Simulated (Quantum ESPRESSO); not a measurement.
**MoRu under changes of volume**

One of the cells (14.910 Å³/atom); the others are scaled copies at fixed shape and fractional positions:

```xyz
2
Lattice="2.7774 0.0000 0.0000 -1.3887 2.4053 0.0000 0.0000 0.0000 4.4637" Properties=species:S:1:pos:R:3 pbc="T T T"
Ru    0.0000    1.6035    2.2319
Mo    1.3887    0.8018    0.0000
```

The cell comes from a database or a generator and needn't be the stable form of this composition.

* Program: Quantum ESPRESSO 7.5
* Functional: LDA
* Potentials or basis: GBRV 1.5 LDA
* Cutoff: 612 eV
* Density cutoff: 4898 eV
* k mesh: 11 × 11 × 6
* Occupations: fermi-dirac, width 0.05 eV
* Spin: no spin polarisation

| volume (Å³/atom) | energy over the lowest point (meV/atom) | pressure (GPa) |
| --- | --- | --- |
| 14.015 | 0.00 | 0.6 |
| 14.314 | ? | ? |
| 14.612 | 20.29 | -11.6 |
| 14.910 | 46.27 | -16.8 |
| 15.208 | 81.24 | -21.3 |
| 15.506 | 124.26 | -25.4 |
| 15.805 | 174.40 | -29.0 |

Problem. What does the run at 14.314 Å³/atom give?

Solution. Energy over the lowest point 4.45 meV/atom; pressure -5.9 GPa.

Worked out: A Birch-Murnaghan fit of order 3 (a polynomial in V^(-2/3)) to the other rows has its minimum at 14.06 Å³/atom with B0 = V·E''(V) = 321 GPa and B' = 4.7 at fixed shape and positions, which overstates the stiffness. It gives 4.42 meV/atom at 14.314 Å³/atom, against the run's 4.45, and -dE/dV = -5.6 GPa, against -5.9.

Energies are extrapolated to zero smearing.

Run times: 7 timed runs behind this (LDA single point; inputs of 2 atoms) took 13 to 16 s of wall time each (median 15 s), on 2 MPI ranks of Arm Neoverse V1. Launch command: `OMP_NUM_THREADS=1 mpirun -n 2 pw.x -nk 2 -in pw.in > pw.out`. The hosts were shared, so the times are rough.
